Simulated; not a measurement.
# HfO2 (100): surface energy and levels

This session takes HfO2 and sets out to cut the (100) surface, relax it and get its surface energy and levels.

Program: an electronic-structure code. Level of theory: DFT PBE, scalar-relativistic, plane waves, PAW. These are calculated values, not measurements.

**1. The system as given**

Symmetry: Fm-3m, No. 225, cubic system. Conventional cell: a = 5.098 Å, b = 5.098 Å, c = 5.098 Å, α = 90.00°, β = 90.00°, γ = 90.00°. Around Hf (site symmetry m-3m) lie 8 O at 2.21 Å. Around O (site symmetry -43m) lie 4 Hf at 2.21 Å.

Structure file:

```cif
data_structure
_symmetry_space_group_name_H-M 'Fm-3m'
_symmetry_Int_Tables_number 225
_cell_length_a 5.0976
_cell_length_b 5.0976
_cell_length_c 5.0976
_cell_angle_alpha 90.000
_cell_angle_beta 90.000
_cell_angle_gamma 90.000
_cell_volume 132.46
loop_
_atom_site_label
_atom_site_type_symbol
_atom_site_symmetry_multiplicity
_atom_site_Wyckoff_symbol
_atom_site_fract_x
_atom_site_fract_y
_atom_site_fract_z
_atom_site_occupancy
Hf1 Hf 4 a 0.00000 0.00000 0.00000 1
O1 O 8 c 0.25000 0.75000 0.75000 1
```

It is the result of an earlier relaxation at this level (volume 11.04 Å³/atom; gap on the mesh: 3.75 eV).

**2. The (100) slab**

Miller indices refer to the conventional cell of the relaxed bulk, Fm-3m (No. 225): a = 5.098 Å, b = 5.098 Å, c = 5.098 Å, α = 90.00°, β = 90.00°, γ = 90.00°.

Cut from the relaxed bulk: a (100) slab, 10.2 Å thick as cut, with 15 Å of vacuum; its outer planes are Hf (top) and Hf (bottom).

The slab as cut. Its planes from the bottom up:

| plane | atoms per cell | height over the lowest (Å) |
| --- | --- | --- |
| 1 | Hf | 0.00 |
| 2 | O2 | 1.27 |
| 3 | Hf | 2.55 |
| 4 | O2 | 3.82 |
| 5 | Hf | 5.10 |
| 6 | O2 | 6.37 |
| 7 | Hf | 7.65 |
| 8 | O2 | 8.92 |
| 9 | Hf | 10.20 |

**3. The slab as cut, atoms at the bulk's places**

The cell repeats along c, and a dipole correction in the vacuum removes the field between the copies.

The input, input.yaml:

```yaml
crystal:
  lattice:
    - [3.6045556755, 0.0, 0.0]
    - [0.0, 3.6045556755, 0.0]
    - [0.0, 0.0, 25.1952230454]
  atoms:
    - { symbol: Hf, position: [0.5, 0.5, 0.2976754755] }
    - { symbol: O, position: [0.0, 0.5, 0.3482566066] }
    - { symbol: O, position: [0.5, 0.0, 0.3482566066] }
    - { symbol: Hf, position: [0.0, 0.0, 0.3988377377] }
    - { symbol: O, position: [0.5, 0.0, 0.4494188689] }
    - { symbol: O, position: [0.0, 0.5, 0.4494188689] }
    - { symbol: Hf, position: [0.5, 0.5, 0.5] }
    - { symbol: O, position: [0.0, 0.5, 0.5505811311] }
    - { symbol: O, position: [0.5, 0.0, 0.5505811311] }
    - { symbol: Hf, position: [0.0, 0.0, 0.6011622623] }
    - { symbol: O, position: [0.5, 0.0, 0.6517433934] }
    - { symbol: O, position: [0.0, 0.5, 0.6517433934] }
    - { symbol: Hf, position: [0.5, 0.5, 0.7023245245] }
basis:
  ecutwfc: 420
kpoints:
  mp_grid: { grid: [7, 7, 1] }
hamiltonian:
  xc: pbe
scf:
  occupations: { method: gaussian, width: 0.05 }
output:
  forces: true
  stress: true
  eigenvalues: true
efield:
  axis: 3
  dipole_correction: true
  ramp_width: 0.04
```

Command:

```sh
$ dft run input.yaml --threads 1 --pin off --max-ram 2560MiB --backend cpu --events-out ev --progress --plain --runs-dir out
```

Log, cut to the lines that bear on the results:

```text
Warning: RAYON_NUM_THREADS=1 ignored (pool sized by the plan → 1); use --threads N
[...]
Pseudopotentials: kind: paw
Pseudopotential: Hf, paw, valence charge 26, recommended cutoff 420 eV (normal), Hf.paw
Pseudopotential: O, paw, valence charge 6, recommended cutoff 420 eV (normal), O.paw
Functional definition: PBE
[...]
Crystal: 13 atoms, lattice volume = 327.357 Å³
Basis set: ecut = 420 eV, 6349 PW (Γ), exchange–correlation on 50×50×360 points (8 copies of the dense FFT grid, shifted against one another)
Bands: 107, of which v1, the nominal top of the filled ones, is band 89 counted from 1 (88 counted from 0)
Symmetry: 8 space group operations
k-points: 10 of 49
[...]
SCF iter   1: F=—  HF=-83162.559365 eV  |F-HF|=—  |Δ(HF+E_count)|=         —  Δρ=5.62e-3  dr2=2.49e-1  ethr=1.77e-3  p=0.000 e·Å  D=3.09e-13 V/Å  ΔV_dip=-0.00 eV  dr2_dipole=2.18e-7  V_vac-E_F(+/−)=4.84/4.84 eV  ⟨swp⟩=6.8  Hψ=4167  notcnv=0  defer=11
[...]
SCF iter   9: F=-83162.536327 eV  HF=-83162.536327 eV  |F-HF|=7.79e-8  |Δ(HF+E_count)|=   1.20e-7  Δρ=3.76e-6  dr2=5.20e-8  ethr=5.62e-11  p=-0.000 e·Å  D=-3.06e-6 V/Å  ΔV_dip=0.00 eV  dr2_dipole=4.39e-10  V_vac-E_F(+/−)=4.39/4.39 eV  ⟨swp⟩=14.7  Hψ=6061  notcnv=0
[...]
SCF converged after 9 iterations
Free energy (F): -83162.536327 eV
[...]
E sigma→0 (E₀):  -83162.536327 eV
Fermi energy:    6.954956 eV
Dipole field:    D = 0.000019 V/Å  (p = 0.000034 e·Å, saw-weighted, corrected)
Work function:   Φ+ = 4.3853 eV   Φ− = 4.3858 eV
Levels:          The Fermi level and band energies are counted from a zero that moves with the ramp; work functions are not
[...]
--- Forces (eV/Å), atoms counted from 1 ---
  atom   1  Hf    -0.00000000     0.00000000     1.74446672
  atom   2  O      0.00000000     0.00000000    -0.71825068
  atom   3  O      0.00000000     0.00000000    -0.71825068
  atom   4  Hf     0.00000000     0.00000000    -0.21611131
  atom   5  O      0.00000000     0.00000000    -0.04441489
  atom   6  O     -0.00000000     0.00000000    -0.04441489
  atom   7  Hf    -0.00000000     0.00000000     0.00002615
  atom   8  O     -0.00000000     0.00000000     0.04438818
[...]
--- Stress (GPa, compression-positive) ---
       -3.262896       0.000000      -0.000000
        0.000000      -3.262896       0.000000
       -0.000000       0.000000      -2.680274
  P = ⅓ Tr σ = -3.0687 GPa (-30.687 kbar)
--- Band table (eV; the first three rows and the last of 10) ---
[...]
```

It took 39 s on 1 thread of Oxide Virtual Turin-like (Zen 5), shared host; peak memory 0.71 GiB.

This gives gap on the mesh 0.58 eV (a mesh can miss band crossings, so it may be none).

[end of part 1 of 2]
